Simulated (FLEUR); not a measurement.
**Si under changes of volume**

One of the cells (20.165 Å³/atom); the others are scaled copies at fixed shape and fractional positions:

```
CELL_PARAMETERS angstrom
0.00000 2.72185 2.72185
2.72185 0.00000 2.72185
2.72185 2.72185 0.00000
ATOMIC_POSITIONS crystal
Si 0.50000 0.50000 0.50000
Si 0.75000 0.75000 0.75000
```

```yaml
Program: FLEUR MaX-R8.1 (patched build s14)
Functional: PW91
Potentials_or_basis: all-electron
Basis: FLAPW
Kmax: 4.15 1/bohr
k_mesh: 8 × 8 × 8
Occupations: fermi-dirac, width 0.05 eV
Spin: no spin polarisation
```

```csv
volume (Å³/atom),energy over the lowest point (meV/atom),gap on the mesh (eV)
18.955,32.64,0.55
19.358,?,?
20.165,0.00,0.65
20.971,2.83,0.71
21.375,10.23,0.73
```

**Question.** What does the run at 19.358 Å³/atom give?

**Answer.** Energy over the lowest point 16.12 meV/atom; gap on the mesh 0.58 eV.

Worked out: A Birch-Murnaghan fit of order 2 (a polynomial in V^(-2/3)) to the other rows has its minimum at 20.43 Å³/atom with B0 = V·E''(V) = 89 GPa. It gives 16.18 meV/atom at 19.358 Å³/atom, against the run's 16.12. A straight line through the other rows of the gap, of slope 1.52 eV per unit of ln V, gives 0.58 eV, against the run's 0.58.

Energies are extrapolated to zero smearing.

Caveats: the plane-wave cutoff is short for the semicore states, which can make moduli rough.

A mesh can miss the band edges.

Cost: 5 timed runs behind this (PW91 equation of state; inputs of 2 atoms) needed 11 to 14 s of wall time each (median 12 s), on one thread of Intel Xeon at 2.6 GHz (Ice Lake). Launch command: `inpgen -f crystal.txt -profile fastHighL; fleur`. The hosts were shared, so the times are rough.
